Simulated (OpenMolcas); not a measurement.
**Cr³⁺ among point charges: CASSCF and CASPT2 levels and susceptibility**

How does a field of 2 point charges split the states of Cr³⁺, and what χT follows?

Program: OpenMolcas 26.06. Level of theory: state-averaged CASSCF and CASPT2, spin-orbit coupling by RASSI with atomic mean-field integrals. These are calculated values, not measurements, unless marked.

## 1. What is computed

```
Species                           : Cr³⁺ (chromium, Z = 24, 21 electrons)
Basis                             : ANO-RCC-VDZP [5s4p2d1f], 34 functions
Scalar Hamiltonian                : DKH2, point nucleus
Inactive shells                   : 1s 2s 2p 3s 3p
Active space                      : 3 electrons in 5 orbitals (3d)
Some configurations of this space : 3d³
Orbitals                          : optimised for each spin and parity, averaged over all roots
```

The outer shells:

3d3
```
3d [↑ ][↑ ][↑ ][  ][  ]
```

The ion sits among 2 point charges of -3 e arranged as a linear pair (D∞h), 2.05 Å from the ion.

The work runs as a chain of OpenMolcas steps in one folder; each step below is one input file. Labels, J, g values, rates, χT and fits are worked out afterwards by a script from the matrices that RASSI stores. The input lists half of the charges; inversion (Group=XYZ) makes the rest.

## 2. Basis and integrals

The input, a.inp:

```
&GATEWAY
Coord
1

Cr 0.0 0.0 0.0
Basis=ANO-RCC-VDZP
Group=XYZ
NoMove
AngMom=0.0 0.0 0.0
AMFI
XField
1 Angstrom 0
0.000000 0.000000 2.050000 -3.000000
&SEWARD
```

On the command line:

```
$ OMP_NUM_THREADS=1 MOLCAS_MEM=1689 MOLCAS_PROJECT=a pymolcas a.inp > a.log
```

What it wrote:

```text
Basis set label: CR.ANO-RCC...5S4P2D1F.

      Electronic valence basis set:
      ------------------
      Associated Effective Charge  24.000000 au
      Associated Actual Charge     24.000000 au
      Nuclear Model: Point charge

      Shell  nPrim  nBasis  Cartesian Spherical Contaminant
         s      21       5        X
         p      15       4        X
         d      10       2                 X
         f       6       1                 X
                  Relativistic Douglas-Kroll-Hess integrals:
                    - DKH order of Hamiltonian: 2
                    - DKH order of Properties : 0
                  Atomic mean-field integrals
```

## 3. Reference wave functions, quartets of even parity, 10 roots

The input, a.inp:

```
&RASSCF
FileOrb=start.orb
Symmetry=1
Spin=4
nActEl=3 0 0
Inactive=3 6
Ras2=5 0
CIRoot=10 10 1
SDav=10
CIMx=300
Iter=120 100
PrWF=0.3
OrbListing=Nothing
MaxOrb=0
>>> COPY $Project.JobIph JOB001
```

On the command line:

```
$ OMP_NUM_THREADS=1 MOLCAS_MEM=1689 MOLCAS_PROJECT=a pymolcas a.inp > a.log
```

start.orb holds the contracted functions of the basis, ordered by shell, or the orbitals of the step before.

What it wrote, cut to the lines that bear on the results:

```text
[...]
      Number of active orbitals                  5
[...]
      Spin quantum number                      1.5
[...]
      Active orbitals                            5   0
[...]
      Number of CSFs                            10
      Number of root(s) required                10
[...]
      Convergence after  8 iterations
[...]
      Natural orbitals and occupation numbers for root  1
      sym 1:   1.000000   0.092532   0.092532   0.907468   0.907468
      Natural orbitals and occupation numbers for root  2
      sym 1:   1.000000   0.907468   0.092532   0.092532   0.907468
      Natural orbitals and occupation numbers for root  3
      sym 1:   0.964694   0.035306   1.000000   0.035306   0.964694
::    RASSCF root number  1 Total energy:  -1052.45355883
::    RASSCF root number  2 Total energy:  -1052.45355883
::    RASSCF root number  3 Total energy:  -1052.44994802
[...]
::    RASSCF root number  7 Total energy:  -1052.40414077
::    RASSCF root number  8 Total energy:  -1052.35460414
::    RASSCF root number  9 Total energy:  -1052.35460414
::    RASSCF root number 10 Total energy:  -1052.28076107
```

## 4. CASSCF: doublets of even parity, 40 roots

The input, a.inp:

```
&RASSCF
FileOrb=start.orb
Symmetry=1
Spin=2
nActEl=3 0 0
Inactive=3 6
Ras2=5 0
CIRoot=40 40 1
SDav=40
CIMx=300
Iter=120 100
PrWF=0.3
OrbListing=Nothing
MaxOrb=0
>>> COPY $Project.JobIph JOB002
```

What it wrote, cut to the lines that bear on the results:

```text
[...]
      Number of active orbitals                  5
[...]
      Spin quantum number                      0.5
[...]
      Active orbitals                            5   0
[...]
      Number of CSFs                            40
      Number of root(s) required                40
[...]
      Convergence after  7 iterations
[...]
      Natural orbitals and occupation numbers for root  1
      sym 1:   1.000000   0.500000  -0.000000   0.500000   1.000000
      Natural orbitals and occupation numbers for root  2
      sym 1:   1.000000   0.500000  -0.000000   0.500000   1.000000
      Natural orbitals and occupation numbers for root  3
      sym 1:   1.520355   0.327342   0.126434   0.698527   0.327342
::    RASSCF root number  1 Total energy:  -1052.37862022
::    RASSCF root number  2 Total energy:  -1052.37862022
::    RASSCF root number  3 Total energy:  -1052.37193966
[...]
::    RASSCF root number 27 Total energy:  -1052.28828575
::    RASSCF root number 28 Total energy:  -1052.28828575
::    RASSCF root number 29 Total energy:  -1052.24922027
::    RASSCF root number 30 Total energy:  -1052.24922027
```

## 5. RASSI: spin-orbit coupling between the states

The input, a.inp:

```
&RASSI
NrOfJobIphs=2 10 40
1 2 3 4 5 6 7 8 9 10
1 2 3 4 5 6 7 8 9 10 11 12 13 14 15 16 17 18 19 20 21 22 23 24 25 26 27
28 29 30 31 32 33 34 35 36 37 38 39 40
IphNames
JOB001
JOB002
EJob
SpinOrbit
DIPRint=1.0
SOCoupling=1000.0
Subsets=2
Property=9
'ANGMOM' 1 'ANGMOM' 2 'ANGMOM' 3 'MLTPL  1' 1 'MLTPL  1' 2 'MLTPL  1' 3
'AMFI' 1 'AMFI' 2 'AMFI' 3
SOProperty=3
'ANGMOM' 1 'ANGMOM' 2 'ANGMOM' 3
```

On the command line:

```
$ OMP_NUM_THREADS=1 MOLCAS_MEM=1689 MOLCAS_PROJECT=a pymolcas a.inp > a.log
```

What it wrote, cut to the lines that bear on the results:

```text
SPIN-FREE ENERGIES:
  (Shifted by EMIN (a.u.) =      -1052.4535588257)
 SF State       Relative EMIN(au)   Rel lowest level(eV)    D:o, cm**(-1)      L_eff
     1             0.0000000000        0.0000000000              0.0000         2.7
     2             0.0000000000        0.0000000000              0.0000         2.7
     3             0.0036108056        0.0982550247            792.4802         2.9
     4             0.0271451570        0.7386573532           5957.6733         3.0
     5             0.0271451570        0.7386573532           5957.6733         3.0
     6             0.0494180526        1.3447337171          10846.0089         3.0
     7             0.0494180526        1.3447337171          10846.0089         3.0
    11             0.0749386102        2.0391834680          16447.1239         5.0
    12             0.0749386102        2.0391834680          16447.1239         5.0
    13             0.0816191658        2.2209706462          17913.3363         3.8
[...]
Eigenvalues of complex Hamiltonian:
   -----------------------------------
  (Shifted by EMIN (a.u.) =      -1052.4535588257)
 SO State       Relative EMIN(au)   Rel lowest level(eV)    D:o, cm**(-1)     J-value
     1            -0.0013025611        0.0000000000              0.0000         2.0
     2            -0.0013025611        0.0000000000              0.0000         2.0
     3            -0.0005023612        0.0217745488            175.6236         2.9
     4            -0.0005023612        0.0217745488            175.6236         2.9
     5            -0.0003010725        0.0272518935            219.8013         2.5
     6            -0.0003010725        0.0272518935            219.8013         2.5
     7             0.0006014348        0.0518103671            417.8788         2.7
     8             0.0006014348        0.0518103671            417.8788         2.7
     9             0.0039895461        0.1440055716           1161.4833         3.5
    10             0.0039895461        0.1440055716           1161.4833         3.5
    11             0.0043267211        0.1531805718           1235.4846         4.0
[...]
```

These steps: 11 s of run time, 1 thread of Arm Neoverse V1, shared host.

States without spin-orbit coupling:

```
 state  degeneracy  E (cm-1)  free-ion L (%)
   4Pi           2         0          F (82)
4Sigma           1       792          F (92)
4Delta           2      5958         F (100)
  4Phi           2     10846         F (100)
    2H           2     16447         H (100)
2Delta           2     17913          G (54)
2Gamma           2     17926          G (74)
  2Phi           2     17989          G (68)
   2Pi           2     19628          D (46)
   4Pi           2     21718          P (82)
2Sigma           1     22418          G (60)
   2Pi           2     22870          G (60)
2Sigma           1     23926          P (88)
2Gamma           2     27031          H (74)
2Delta           2     28680          D (49)
2Sigma           1     28964          D (63)
  2Phi           2     32213          H (69)
2Sigma           1     32915          H (74)
   2Pi           2     33997          H (55)
2Delta           2     35970          H (73)
   2Pi           2     36273          D (50)
4Sigma           1     37925          P (92)
  2Phi           2     44847          F (87)
2Delta           2     50076          D (55)
```

With spin-orbit coupling:

| E (cm-1) | Degeneracy | 2S+1 | g |
| --- | --- | --- | --- |
| 0.0 | 2 | 4 | 2.04 2.04 2.57 |
| 175.6 | 2 | 4 | 1.49 3.63 3.63 |
| 219.8 | 2 | 4 | 0.00 0.00 4.19 |
| 417.9 | 2 | 4 | 0.00 0.00 8.00 |
| 1161 | 2 | 4 | 0.00 0.00 5.82 |
| 1235 | 2 | 4 | 1.94 5.58 5.58 |
| 5962 | 2 | 4 | 0.00 0.00 2.00 |
| 6143 | 2 | 4 | 0.00 0.00 2.00 |
| 6324 | 2 | 4 | 0.00 0.00 6.00 |
| 6504 | 2 | 4 | 0.00 0.00 10.00 |
| 10696 | 2 | 4 |  |
| 10993 | 2 | 4 | 0.00 0.00 4.00 |
| 11274 | 2 | 4 | 0.00 0.00 8.00 |
| 11540 | 2 | 4 | 0.00 0.00 12.00 |
| 16477 | 2 | 2 | 0.00 0.00 8.11 |
| 16882 | 2 | 2 | 0.00 0.00 12.00 |
| 17834 | 2 | 2 | 0.00 0.00 5.53 |
| 17846 | 2 | 2 | 0.00 0.00 7.00 |
| 18372 | 2 | 2 | 0.00 0.00 9.90 |
| 18377 | 2 | 2 | 0.00 0.00 2.02 |
| 18524 | 2 | 2 | 0.00 0.00 7.00 |
| 18535 | 2 | 2 | 0.00 0.00 4.47 |
| 19540 | 2 | 2 | 0.02 0.49 0.49 |
| 20265 | 2 | 2 | 0.00 0.00 3.98 |

The table of states holds 24 of 29 computed; the rest, higher up, is left out. Principal g values are given for doublets only; a zero marks a field direction without first-order Zeeman splitting.

Powder χT (cm³ K/mol): 0.47 at 2 K, 0.47 at 5 K, 0.48 at 10 K, 0.49 at 20 K, 0.54 at 50 K, 0.70 at 100 K, 0.89 at 150 K, 1.05 at 200 K, 1.18 at 250 K, 1.30 at 300 K.

Orbitals of the lowest block (energies include the constant potential of the surroundings):

```
shell     space  energy (hartree)  mean occupation  ⟨r²⟩ (bohr²)
   1s  inactive         -221.9916            2.000       0.00539
   2s  inactive          -26.5802            2.000         0.100
   2p  inactive          -22.2143            6.000        0.0824
   3s  inactive           -3.3072            2.000         0.912
   3p  inactive           -1.9990            6.000          1.05
   3d      RAS2                              3.000          1.61
```

## 6. CASPT2: IPEA 0.25, imaginary shift 0.1 (closed shells correlated: 3s 3p)

The input, a.inp:

```
>>> COPY JOB001 $Project.JobIph
&CASPT2
Multistate=10 1 2 3 4 5 6 7 8 9 10
NoMult
Frozen=2 3
IPEA=0.25
Imaginary=0.1
MaxIter=60
WThr=0.0 0.3 0.05
PrWF=0.5
NoMix
>>> COPY JOB002 $Project.JobIph
&CASPT2
Multistate=40 1 2 3 4 5 6 7 8 9 10 11 12 13 14 15 16 17 18 19 20 21 22
23 24 25 26 27 28 29 30 31 32 33 34 35 36 37 38 39 40
NoMult
Frozen=2 3
IPEA=0.25
Imaginary=0.1
MaxIter=60
WThr=0.0 0.3 0.05
PrWF=0.5
NoMix
```

What it wrote, cut to the lines that bear on the results:

```text
[...]
      Active orbitals                            5   0
[...]
      E2 (Variational):          -0.2606675802
      Total energy:           -1052.7142264059
[...]
::    CASPT2 Root  1     Total energy:  -1052.71422641
::    CASPT2 Root  2     Total energy:  -1052.71422640
[...]
::    CASPT2 Root 27     Total energy:  -1052.56696956
::    CASPT2 Root 28     Total energy:  -1052.56696956
::    CASPT2 Root 29     Total energy:  -1052.52994545
::    CASPT2 Root 30     Total energy:  -1052.52986214
```

This run: 3.6 s of run time, 1 thread of Arm Neoverse V1, shared host.

SS-CASPT2: lowest energy less the reference's lowest, -0.2607 hartree; reference weights 0.947 to 0.960.

States without spin-orbit coupling:

```csv
state,degeneracy,E (cm-1),free-ion L (%)
4Pi,2,0,F (82)
4Sigma,1,913,F (92)
4Delta,2,7375,F (100)
4Phi,2,10837,F (100)
2H,2,15451,H (100)
2Gamma,2,15583,G (74)
2Phi,2,15725,G (68)
2Delta,2,15767,G (54)
2Pi,2,16330,D (46)
2Sigma,1,18827,G (60)
4Pi,2,19528,P (82)
2Sigma,1,19793,P (88)
2Pi,2,20822,G (60)
2Delta,2,25785,D (49)
2Sigma,1,26161,D (63)
2Gamma,2,26255,H (74)
2Phi,2,30566,H (69)
2Sigma,1,31392,H (74)
2Pi,2,31971,H (55)
2Pi,2,32319,D (50)
2Delta,2,34172,H (73)
4Sigma,1,36539,P (92)
2Phi,2,40454,F (87)
2Delta,2,45100,D (55)
```

With spin-orbit coupling:

| E (cm-1) | Degeneracy | 2S+1 | g |
| --- | --- | --- | --- |
| 0 | 2 | 4 | 2.12 2.12 2.66 |
| 160 | 2 | 4 | 1.40 3.62 3.62 |
| 220 | 2 | 4 | 0.00 0.00 4.15 |
| 410 | 2 | 4 | 0.00 0.00 8.00 |
| 1260 | 2 | 4 | 0.00 0.00 5.85 |
| 1330 | 2 | 4 | 1.95 5.48 5.48 |
| 7360 | 2 | 4 | 0.00 0.00 2.00 |
| 7540 | 2 | 4 | 0.00 0.00 1.99 |
| 7720 | 2 | 4 | 0.00 0.00 5.99 |
| 7900 | 2 | 4 | 0.00 0.00 9.99 |
| 10680 | 2 | 4 |  |
| 10980 | 2 | 4 | 0.00 0.00 4.01 |
| 11250 | 2 | 4 | 0.00 0.00 8.00 |
| 11510 | 2 | 4 | 0.00 0.00 11.99 |
| 15280 | 2 | 2 | 0.00 0.00 8.63 |
| 15530 | 2 | 2 | 0.00 0.00 6.88 |
| 15640 | 2 | 2 | 0.00 0.00 5.40 |
| 15870 | 2 | 2 | 0.00 0.00 12.00 |
| 16190 | 2 | 2 | 0.00 0.00 2.14 |
| 16210 | 2 | 2 | 0.00 0.00 9.39 |
| 16220 | 2 | 2 | 0.00 0.00 7.13 |
| 16230 | 2 | 2 | 0.02 0.55 0.55 |
| 16290 | 2 | 2 | 0.00 0.00 4.61 |
| 16990 | 2 | 2 | 0.00 0.00 3.87 |

Powder χT (cm³ K/mol): 0.51 at 2 K, 0.51 at 5 K, 0.52 at 10 K, 0.53 at 20 K, 0.58 at 50 K, 0.75 at 100 K, 0.94 at 150 K, 1.10 at 200 K, 1.22 at 250 K, 1.33 at 300 K.

## 7. The methods side by side

A. CASSCF
B. SS-CASPT2, IPEA 0.25, imaginary shift 0.1 (closed shells correlated: 3s 3p)

| method | ground state | first state of that spin (cm-1) | first gap with spin-orbit (cm-1) | χT at 300 K |
| --- | --- | --- | --- | --- |
| A | 4Pi | 4Sigma 792.5 | 175.6 | 1.30 |
| B | 4Pi | 4Sigma 912.5 | 162.9 | 1.33 |

## 8. What came out

| quantity | value |
| --- | --- |
| method | SS-CASPT2, IPEA 0.25, imaginary shift 0.1 (closed shells correlated: 3s 3p) |
| spin-free ground state | 4Pi, 2-fold in its orbital part |
| first state of the same spin within the active space | 4Sigma at 913 cm⁻¹ |
| lowest level | 2-fold, g = 2.12, 2.12, 2.66 |
| next level | 162.9 cm⁻¹ |
| χT at 300 K | 1.33 cm³ K/mol |
| effective moment at 300 K | 3.26 μB |

Cost by method:

| method | time of its own steps | time with the reference |
| --- | --- | --- |
| A. CASSCF | 11 s | 11 s |
| B. SS-CASPT2, IPEA 0.25, imaginary shift 0.1, +3s 3p | 3.6 s | 14 s |

Times are of one thread on a shared host.

In words: The spin-free ground state (4Pi) comes to 82 % from free-ion F terms and keeps the highest spin of the shell. χT at 300 K is 1.33, against 1.88 cm³ K/mol for the spin alone, so spin-orbit coupling lowers it. CASPT2 does not keep the components of a term degenerate, and the means are used. The field of point charges can differ much from that of real complexes. Point charges carry no covalency, so the field is a model and not that of real ligands.
